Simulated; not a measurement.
# HfS3: C on a S site

Aim: put C on a S site into a supercell of HfS3 (P2_1/m host), relax it, and see where its spin, its levels and any extra charge sit.

Program: an electronic-structure code. Level of theory: DFT PBE, scalar-relativistic, plane waves, PAW. These are calculated values, not measurements.

## 1. The system as given

It takes space group P2_1/m (No. 11, monoclinic). Conventional cell: a = 5.134 Å, b = 3.599 Å, c = 9.169 Å, α = 90.00°, β = 97.56°, γ = 90.00°. Hf (site symmetry m) is surrounded by 8 S at 2.58 to 2.72 Å. Around S (site symmetry m) lie 1 S at 2.07 Å and 2 Hf at 2.59 Å. Around S (site symmetry m) lie 4 Hf at 2.58 to 2.72 Å.

Coordinates:

```xyz
64
Lattice="-3.9281 3.5989 -9.0895 -6.3399 3.5989 9.0895 10.2680 7.1978 0.0000" Properties=species:S:1:pos:R:3 pbc="T T T"
Hf   -3.2474    6.2980   -3.1689
Hf   -4.4533    6.2980    5.9205
Hf    0.6807    6.2980    5.9205
Hf    1.8866    6.2980   -3.1689
Hf    0.6807    9.8969    5.9205
Hf    1.8866    9.8969   -3.1689
Hf   -3.2474    2.6992   -3.1689
Hf   -4.4533    2.6992    5.9205
Hf   -0.6807    4.4986   -5.9205
Hf   -1.8866    4.4986    3.1689
Hf   -0.6807    8.0975   -5.9205
Hf   -1.8866    8.0975    3.1689
Hf    3.2474    8.0975    3.1689
Hf    4.4533    8.0975   -5.9205
Hf    3.2474   11.6964    3.1689
Hf    4.4533   11.6964   -5.9205
S     0.3530    6.2980   -7.4698
S    -0.8529    6.2980    1.6196
S     4.2811    6.2980    1.6196
S    -0.8529    9.8969    1.6196
S     4.2811    9.8969    1.6196
S     5.4870    9.8969   -7.4698
S    -5.9869    6.2980    1.6196
S    -0.8529    2.6992    1.6196
S    -4.2811    4.4986   -1.6196
S    -5.4870    4.4986    7.4698
S    -4.2811    8.0975   -1.6196
S     0.8529    4.4986   -1.6196
S    -0.3530    8.0975    7.4698
S     0.8529    8.0975   -1.6196
S     5.9869    8.0975   -1.6196
S     0.8529   11.6964   -1.6196
S    -3.2481    4.4986   -5.0165
S    -4.4540    4.4986    4.0730
S     0.6800    4.4986    4.0730
S    -4.4540    8.0975    4.0730
S     0.6800    8.0975    4.0730
S     1.8859    8.0975   -5.0165
S     0.6800   11.6964    4.0730
S     5.8140    8.0975    4.0730
S    -0.6800    6.2980   -4.0730
S    -1.8859    6.2980    5.0165
S    -0.6800    9.8969   -4.0730
S     4.4540    6.2980   -4.0730
S     3.2481    9.8969    5.0165
S     4.4540    9.8969   -4.0730
S    -0.6800    2.6992   -4.0730
S    -5.8140    6.2980   -4.0730
S    -2.2129    4.4986   -1.6184
S    -3.4188    4.4986    7.4711
S    -2.2129    8.0975   -1.6184
S     2.9211    4.4986   -1.6184
S     1.7152    8.0975    7.4711
S     2.9211    8.0975   -1.6184
S     8.0551    8.0975   -1.6184
S     2.9211   11.6964   -1.6184
S    -1.7152    6.2980   -7.4711
S    -2.9211    6.2980    1.6184
S     2.2129    6.2980    1.6184
S    -2.9211    9.8969    1.6184
S     2.2129    9.8969    1.6184
S     3.4188    9.8969   -7.4711
S    -8.0551    6.2980    1.6184
S    -2.9211    2.6992    1.6184
```

The runs take a perfect supercell of 64 atoms; the defect goes to fractional position (0.879, 0.058, 0.406).

## 2. The perfect supercell

Input file input.yaml:

```yaml
crystal:
  lattice:
    - [-3.92813, 3.598884, -9.089454]
    - [-6.339893, 3.598884, 9.089454]
    - [10.268024, 7.197769, 0.0]
  atoms:
    - { symbol: Hf, position: [0.790424, 0.441784, 0.258896] }
    - { symbol: Hf, position: [0.290424, 0.941784, 0.258896] }
    - { symbol: Hf, position: [0.040424, 0.691784, 0.508896] }
    - { symbol: Hf, position: [0.540424, 0.191784, 0.508896] }
    - { symbol: Hf, position: [0.290424, 0.941784, 0.758896] }
    - { symbol: Hf, position: [0.790424, 0.441784, 0.758896] }
    - { symbol: Hf, position: [0.540424, 0.191784, 0.008896] }
    - { symbol: Hf, position: [0.040424, 0.691784, 0.008896] }
    - { symbol: Hf, position: [0.709576, 0.058216, 0.241104] }
    - { symbol: Hf, position: [0.209576, 0.558216, 0.241104] }
    - { symbol: Hf, position: [0.959576, 0.308216, 0.491104] }
    - { symbol: Hf, position: [0.459576, 0.808216, 0.491104] }
    - { symbol: Hf, position: [0.209576, 0.558216, 0.741104] }
    - { symbol: Hf, position: [0.709576, 0.058216, 0.741104] }
    - { symbol: Hf, position: [0.459576, 0.808216, 0.991104] }
    - { symbol: Hf, position: [0.959576, 0.308216, 0.991104] }
    - { symbol: S, position: [0.879475, 0.05766, 0.406432] }
    - { symbol: S, position: [0.379475, 0.55766, 0.406432] }
    - { symbol: S, position: [0.129475, 0.30766, 0.656432] }
    - { symbol: S, position: [0.629475, 0.80766, 0.656432] }
    - { symbol: S, position: [0.379475, 0.55766, 0.906432] }
    - { symbol: S, position: [0.879475, 0.05766, 0.906432] }
    - { symbol: S, position: [0.629475, 0.80766, 0.156432] }
    - { symbol: S, position: [0.129475, 0.30766, 0.156432] }
    - { symbol: S, position: [0.620525, 0.44234, 0.093568] }
    - { symbol: S, position: [0.120525, 0.94234, 0.093568] }
    - { symbol: S, position: [0.870525, 0.69234, 0.343568] }
    - { symbol: S, position: [0.370525, 0.19234, 0.343568] }
    - { symbol: S, position: [0.120525, 0.94234, 0.593568] }
    - { symbol: S, position: [0.620525, 0.44234, 0.593568] }
    - { symbol: S, position: [0.370525, 0.19234, 0.843568] }
    - { symbol: S, position: [0.870525, 0.69234, 0.843568] }
    - { symbol: S, position: [0.779025, 0.227123, 0.121926] }
    - { symbol: S, position: [0.279025, 0.727123, 0.121926] }
    - { symbol: S, position: [0.029025, 0.477123, 0.371926] }
    - { symbol: S, position: [0.529025, 0.977123, 0.371926] }
    - { symbol: S, position: [0.279025, 0.727123, 0.621926] }
    - { symbol: S, position: [0.779025, 0.227123, 0.621926] }
    - { symbol: S, position: [0.529025, 0.977123, 0.871926] }
    - { symbol: S, position: [0.029025, 0.477123, 0.871926] }
    - { symbol: S, position: [0.720975, 0.272877, 0.378074] }
    - { symbol: S, position: [0.220975, 0.772877, 0.378074] }
    - { symbol: S, position: [0.970975, 0.522877, 0.628074] }
    - { symbol: S, position: [0.470975, 0.022877, 0.628074] }
    - { symbol: S, position: [0.220975, 0.772877, 0.878074] }
    - { symbol: S, position: [0.720975, 0.272877, 0.878074] }
    - { symbol: S, position: [0.470975, 0.022877, 0.128074] }
    - { symbol: S, position: [0.970975, 0.522877, 0.128074] }
    - { symbol: S, position: [0.519735, 0.341687, 0.194289] }
    - { symbol: S, position: [0.019735, 0.841687, 0.194289] }
    - { symbol: S, position: [0.769735, 0.591687, 0.444289] }
    - { symbol: S, position: [0.269735, 0.091687, 0.444289] }
    - { symbol: S, position: [0.019735, 0.841687, 0.694289] }
    - { symbol: S, position: [0.519735, 0.341687, 0.694289] }
    - { symbol: S, position: [0.269735, 0.091687, 0.944289] }
    - { symbol: S, position: [0.769735, 0.591687, 0.944289] }
    - { symbol: S, position: [0.980265, 0.158313, 0.305711] }
    - { symbol: S, position: [0.480265, 0.658313, 0.305711] }
    - { symbol: S, position: [0.230265, 0.408313, 0.555711] }
    - { symbol: S, position: [0.730265, 0.908313, 0.555711] }
    - { symbol: S, position: [0.480265, 0.658313, 0.805711] }
    - { symbol: S, position: [0.980265, 0.158313, 0.805711] }
    - { symbol: S, position: [0.730265, 0.908313, 0.055711] }
    - { symbol: S, position: [0.230265, 0.408313, 0.055711] }
basis:
  ecutwfc: 420
  fft_grid_basis: typed
kpoints:
  mp_grid: { grid: [1, 1, 1] }
hamiltonian:
  xc: pbe
  pseudopotentials: { kind: paw }
scf:
  occupations: { method: gaussian, width: 0.05 }
output:
  forces: true
  stress: false
  eigenvalues: true
  bader: false
  write_density: true
  volumetric_format: npy
```

Command:

```console
$ dft run input.yaml --threads 8 --pin off --max-ram 16384MiB --backend cpu --events-out ev --progress --plain --runs-dir out
```

What it wrote, shortened:

```text
Warning: RAYON_NUM_THREADS=8 ignored (pool sized by the plan → 8); use --threads N
[...]
Pseudopotentials: kind: paw
Pseudopotential: Hf, paw, valence charge 26, recommended cutoff 420 eV (normal), Hf.paw
Pseudopotential: S, paw, valence charge 6, recommended cutoff 420 eV (normal), S.paw
Functional definition: PBE
[...]
Crystal: 64 atoms, lattice volume = 1343.546 Å³
Basis set: ecut = 420 eV, 26233 PW (Γ), exchange–correlation on 144×160×180 points (8 copies of the dense FFT grid, shifted against one another)
Bands: 423, of which v1, the nominal top of the filled ones, is band 352 counted from 1 (351 counted from 0)
Symmetry: 16 space group operations
[...]
SCF iter   9: F=-294916.154422 eV  HF=-294916.154422 eV  |F-HF|=6.46e-9  |Δ(HF+E_count)|=   3.30e-7  Δρ=7.13e-7  dr2=1.13e-8  ethr=1.42e-11  ⟨swp⟩=10.0  Hψ=1799  notcnv=0
[...]
SCF converged after 9 iterations
Free energy (F): -294916.154422 eV
[...]
E sigma→0 (E₀):  -294916.154422 eV
Fermi energy:    9.341951 eV
[...]
--- Forces (eV/Å), atoms counted from 1 ---
  atom   1  Hf     0.00417818     0.00157492    -0.01564404
  atom   2  Hf     0.00417818     0.00157492    -0.01564404
  atom   3  Hf     0.00417818     0.00157492    -0.01564404
  atom   4  Hf     0.00417818     0.00157492    -0.01564404
  atom   5  Hf     0.00417818     0.00157492    -0.01564404
  atom   6  Hf     0.00417818     0.00157492    -0.01564404
  atom   7  Hf     0.00417818     0.00157492    -0.01564404
  atom   8  Hf     0.00417818     0.00157492    -0.01564404
[...]
--- Band table (eV) ---
[...]
```

It took 3.9 s on 8 threads of Intel Xeon 6975P-C (Granite Rapids), shared host; peak memory 1.9 GiB.

## 3. Relaxing the defect cell

Atoms within 3.2 Å of the site are nudged at random by about 0.03 Å, and the nearest get small starting moments, so that symmetry and spin can break.

Changes to input.yaml since step 2:

```diff
@@ -14,5 +14,5 @@
     - { symbol: Hf, position: [0.040424, 0.691784, 0.008896] }
-    - { symbol: Hf, position: [0.709576, 0.058216, 0.241104] }
+    - { symbol: Hf, position: [0.7101799733, 0.0607883025, 0.2421193572], spin: 0.5 }
     - { symbol: Hf, position: [0.209576, 0.558216, 0.241104] }
-    - { symbol: Hf, position: [0.959576, 0.308216, 0.491104] }
+    - { symbol: Hf, position: [0.9609973926, 0.3088943037, 0.4900305594], spin: 0.5 }
     - { symbol: Hf, position: [0.459576, 0.808216, 0.491104] }
@@ -22,3 +22,3 @@
     - { symbol: Hf, position: [0.959576, 0.308216, 0.991104] }
-    - { symbol: S, position: [0.879475, 0.05766, 0.406432] }
+    - { symbol: C, position: [0.8813008988, 0.056610532, 0.4067042142], spin: 0.5 }
     - { symbol: S, position: [0.379475, 0.55766, 0.406432] }
@@ -62,6 +62,6 @@
     - { symbol: S, position: [0.769735, 0.591687, 0.944289] }
-    - { symbol: S, position: [0.980265, 0.158313, 0.305711] }
+    - { symbol: S, position: [0.9801182391, 0.1591192128, 0.3038978786], spin: 0.5 }
     - { symbol: S, position: [0.480265, 0.658313, 0.305711] }
     - { symbol: S, position: [0.230265, 0.408313, 0.555711] }
-    - { symbol: S, position: [0.730265, 0.908313, 0.555711] }
+    - { symbol: S, position: [0.7275335914, 0.9030687106, 0.558471526] }
     - { symbol: S, position: [0.480265, 0.658313, 0.805711] }
@@ -70,2 +70,4 @@
     - { symbol: S, position: [0.230265, 0.408313, 0.055711] }
+magnetization:
+  spin_polarized: true
 basis:
@@ -83,5 +85,10 @@
   stress: false
-  eigenvalues: true
+  eigenvalues: false
   bader: false
-  write_density: true
+  write_density: false
   volumetric_format: npy
+  populations: true
+relax:
+  adjacent_minimum: "off"
+  max_steps: 30
+  f_tol: 0.05
```

Command:

```console
$ dft run input.yaml --threads 8 --pin off --max-ram 16384MiB --backend cpu --events-out ev --progress --plain --runs-dir out
```

What it wrote:

```text
settings of this run that can trade accuracy for cost: output.eigenvalues: false. Do not mix this run's numbers with those of runs without the same settings; the input reference describes each key
Warning: RAYON_NUM_THREADS=8 ignored (pool sized by the plan → 8); use --threads N
Engine: dft, x86_64-unknown-linux-gnu
[... 2 set-up lines as earlier in the session ...]
Pseudopotential: C, paw, valence charge 4, recommended cutoff 420 eV (normal), C.paw
[... 2 set-up lines as earlier in the session ...]
  parameter kappa = 0.804
  parameter beta = 0.06672455060314922
  exchange = pbe_x(kappa = kappa, mu = beta*pi^2/3)
  correlation = pbe_c(beta = beta)
Crystal: 64 atoms, lattice volume = 1343.546 Å³
Basis set: ecut = 420 eV, 26233 PW (Γ), exchange–correlation on 144×160×180 points (8 copies of the dense FFT grid, shifted against one another)
Bands: 423, of which v1, the nominal top of the filled ones, is band 351 counted from 1 (350 counted from 0)
Symmetry: 1 space group operations
Space group: P1 (ITA 1), of the structure as read, at distance tolerance 1.1e-4 Å
Magnetic group: BNS 1.1 (UNI 1), of the structure as read, at distance tolerance 1.1e-4 Å
k-points: 1
Non-local potential: Hf, projectors of the file, l = 0: 3, l = 1: 2, l = 2: 2, l = 3: 3
Non-local potential: C, projectors of the file, l = 0: 2, l = 1: 2, l = 2: 1
Non-local potential: S, projectors of the file, l = 0: 2, l = 1: 2, l = 2: 2
PAW form: soft (Blöchl's): semilocal exchange-correlation on the pseudo side does not see the compensation charge
PAW one-centre angular grid: Hf, 590 points (default); XC on 64 Gauss nodes
PAW one-centre angular grid: C, 110 points (default); XC on 64 Gauss nodes
PAW one-centre angular grid: S, 110 points (default); XC on 64 Gauss nodes
Initial density: superposition of atomic densities (chi_scale 0.1, normalization cell, long waves kept (reshape's long-wave potential 0.48 eV rms))
Starting moments: Σ|m| = 2 μB on 4 of 64 sites
Initial wavefunctions: pseudopotential atomic-orbital guess
Functional: x = pbe(κ = 0.804, μ = 0.2195149727645171), c = pbe(β = 0.06672455060314922)
SCF iter   1: F=—  HF=-294286.461163 eV  |F-HF|=—  |Δ(HF+E_count)|=         —  Δρ=2.69e-2 (↑2.67e-2 ↓2.69e-2)  dr2=1.75e2  dr2_m=1.21e-1  M=1.952 μB ∫|m|=2.060 μB  β_m=0.30  ethr=3.10e-3  ⟨swp⟩=6.0  Hψ=3420  notcnv=0
Mixer restart at iter 1: flushing history
preconditioner: auto → Resta (q_TF=auto, 2.449 Å⁻¹)  ε∞=5.4  [insulator: Δε(μ)=0.141 eV  Ē_g=11.520 eV  σ=0.050 eV  W_gap=0.95  n_scr=330 (ndim 8)  ℏωp=24.3 eV  f_vac=0.045  D(μ)=4.04/eV (n_scr^D=10)  ε∞_Penn≈5.4]
spin=Collinear: Resta preconditioning applied to the charge; magnetization (m = ρ↑ − ρ↓) channel mixes plain (no charge-response kernel on spin).
SCF iter   2: F=—  HF=-294266.953389 eV  |F-HF|=—  |Δ(HF+E_count)|=    1.95e1  Δρ=1.70e-2 (↑1.70e-2 ↓1.70e-2)  dr2=4.19e1  dr2_m=1.28e-1  M=2.000 μB ∫|m|=2.097 μB  β_m=0.44  ethr=3.10e-3  ⟨swp⟩=3.0  Hψ=1205  notcnv=0  defer=132
SCF iter   3: F=—  HF=-294259.899620 eV  |F-HF|=—  |Δ(HF+E_count)|=    7.05e0  Δρ=7.64e-3 (↑7.64e-3 ↓7.36e-3)  dr2=3.91e0  dr2_m=5.67e-2  M=2.000 μB ∫|m|=2.126 μB  β_m=0.56  ethr=3.10e-3  ⟨swp⟩=3.0  Hψ=1185  notcnv=0  defer=130
SCF iter   4: F=—  HF=-294259.497575 eV  |F-HF|=—  |Δ(HF+E_count)|=   4.02e-1  Δρ=2.56e-3 (↑2.56e-3 ↓2.47e-3)  dr2=3.59e-1  dr2_m=9.77e-3  M=2.000 μB ∫|m|=2.137 μB  β_m=0.56  ethr=5.57e-4  ⟨swp⟩=4.0  Hψ=1202  notcnv=0  defer=127
SCF iter   5: F=—  HF=-294259.502662 eV  |F-HF|=—  |Δ(HF+E_count)|=   5.09e-3  Δρ=1.12e-3 (↑1.08e-3 ↓1.12e-3)  dr2=6.54e-2  dr2_m=2.02e-3  M=2.000 μB ∫|m|=2.131 μB  β_m=0.68  ethr=5.12e-5  ⟨swp⟩=2.0  Hψ=1550  notcnv=0  defer=127
SCF iter   6: F=—  HF=-294259.531494 eV  |F-HF|=—  |Δ(HF+E_count)|=         —  Δρ=3.33e-4 (↑3.33e-4 ↓3.16e-4)  dr2=8.23e-3  dr2_m=8.83e-5  M=2.000 μB ∫|m|=2.132 μB  β_m=0.68  ethr=9.32e-6  ⟨swp⟩=2.0  Hψ=1520  notcnv=0  defer=127
[... 147 lines left out ...]
    - { symbol: S, position: [0.7159794400688847, 0.2774128043190121, 0.3778503429883575] }
    - { symbol: S, position: [0.22041794702464068, 0.7727402434324468, 0.3787029473913586] }
    - { symbol: S, position: [0.9690397839481748, 0.52581260515766, 0.6309653782295988] }
    - { symbol: S, position: [0.4705479840965249, 0.02336877946636126, 0.6284705414922018] }
    - { symbol: S, position: [0.22083617432240027, 0.7725799092204039, 0.8783408702183789] }
    - { symbol: S, position: [0.720282395607758, 0.272885889197937, 0.8786918547055428] }
    - { symbol: S, position: [0.4659082647582501, 0.02230310444331024, 0.1276328117738351] }
    - { symbol: S, position: [0.9702639742333244, 0.5231020956723016, 0.1285731906318119] }
    - { symbol: S, position: [0.5169231448258466, 0.341281376747002, 0.1934411708427974] }
    - { symbol: S, position: [0.01788597306362244, 0.8388778953867639, 0.194528410882131] }
    - { symbol: S, position: [0.7685444808653448, 0.5932411510985931, 0.44514911131697926] }
    - { symbol: S, position: [0.26766099179413916, 0.08938180743243715, 0.44517774467719845] }
    - { symbol: S, position: [0.019007405864446714, 0.8410475971290039, 0.6946836003920225] }
    - { symbol: S, position: [0.5168532295689984, 0.3408667894590974, 0.6952346632348296] }
    - { symbol: S, position: [0.2687019290508017, 0.09037736632231759, 0.9442541180764026] }
    - { symbol: S, position: [0.7680848531499499, 0.5908991743286421, 0.9455024908193922] }
    - { symbol: S, position: [0.9931164948840856, 0.13510586139985237, 0.31166120974702644] }
    - { symbol: S, position: [0.48233669347905933, 0.6576512632937134, 0.3053078030045768] }
    - { symbol: S, position: [0.2284665599591577, 0.40453191733065313, 0.5531975533260411] }
    - { symbol: S, position: [0.7339225402057512, 0.9134128951130954, 0.5519746207735247] }
    - { symbol: S, position: [0.48188421683828536, 0.6582302042368819, 0.8053862207886547] }
    - { symbol: S, position: [0.9829501706249832, 0.1579461050060431, 0.8058322672809131] }
    - { symbol: S, position: [0.7340987161857495, 0.9103071728643867, 0.058944007596638384] }
    - { symbol: S, position: [0.2318173172404724, 0.40621097215639296, 0.056671349091980794] }
--- Löwdin populations: 64 sites ---
  site symbol       q [e]    m [muB]
     0     Hf     25.3347     0.0170
     1     Hf     25.3297     0.0043
     2     Hf     25.3270     0.0081
     3     Hf     25.3288     0.0068
     4     Hf     25.3260     0.0011
     5     Hf     25.3283     0.0081
     6     Hf     25.3266     0.0072
     7     Hf     25.3284     0.0034
     8     Hf     25.2628     0.1883
     9     Hf     25.3277     0.0036
    10     Hf     25.2653     0.1970
    11     Hf     25.3268     0.0033
    12     Hf     25.3203     0.0324
    13     Hf     25.3264     0.0031
    14     Hf     25.3202     0.0302
    15     Hf     25.3273     0.0033
    16      C      4.5244     0.7688
    17      S      6.0580     0.0005
    18      S      6.0516     0.0101
    19      S      6.0647     0.0063
    20      S      6.0570     0.0017
    21      S      6.0574     0.0002
    22      S      6.0519     0.0115
    23      S      6.0532     0.0062
    24      S      6.0567     0.0030
    25      S      6.0600     0.0076
    26      S      6.0574     0.0020
    27      S      6.0640     0.0023
    28      S      6.0560     0.0025
    29      S      6.0573     0.0013
    30      S      6.0559     0.0025
    31      S      6.0552     0.0068
    32      S      6.3383     0.0035
    33      S      6.3291     0.0012
    34      S      6.3375     0.0031
    35      S      6.3111     0.0084
    36      S      6.3323     0.0005
    37      S      6.3107     0.0094
    38      S      6.3324     0.0005
    39      S      6.3288     0.0008
    40      S      6.3202     0.0165
    41      S      6.3284    -0.0002
    42      S      6.3197     0.0183
    43      S      6.3278    -0.0004
    44      S      6.3236    -0.0006
    45      S      6.3291    -0.0000
    46      S      6.3208     0.0171
    47      S      6.3288    -0.0004
    48      S      6.0671     0.0011
    49      S      6.0652     0.0031
    50      S      6.0665     0.0019
    51      S      6.0644     0.0058
    52      S      6.0660     0.0033
    53      S      6.0692     0.0024
    54      S      6.0664     0.0023
    55      S      6.0682     0.0011
    56      S      5.7969     0.4619
    57      S      6.0687     0.0009
    58      S      6.0683     0.0158
    59      S      6.0405     0.0051
    60      S      6.0667     0.0046
    61      S      6.0693     0.0009
    62      S      6.0690     0.0158
    63      S      6.0764     0.0105
  spilling = 0.004994 (of n_electrons = 702.000000)
settings of this run that can trade accuracy for cost: output.eigenvalues: false. Do not mix this run's numbers with those of runs without the same settings; the input reference describes each key
```

Wall time 57 s (8 threads of Intel Xeon 6975P-C (Granite Rapids), shared host); peak memory 3.2 GiB.

| step | energy from step 1 (eV) | largest force component (eV/Å) |
| --- | --- | --- |
| 1 | 0.000 | 2.839 |
| 2 | -0.821 | 2.610 |
| 3 | -1.266 | 1.428 |
| 4 | -1.420 | 0.549 |
| 5 | -1.397 | 1.106 |
| 6 | -1.487 | 0.206 |
| 7 | -1.507 | 0.035 |
| 8 | -1.507 | 0.035 |

(Part 1 of 3 ends here.)
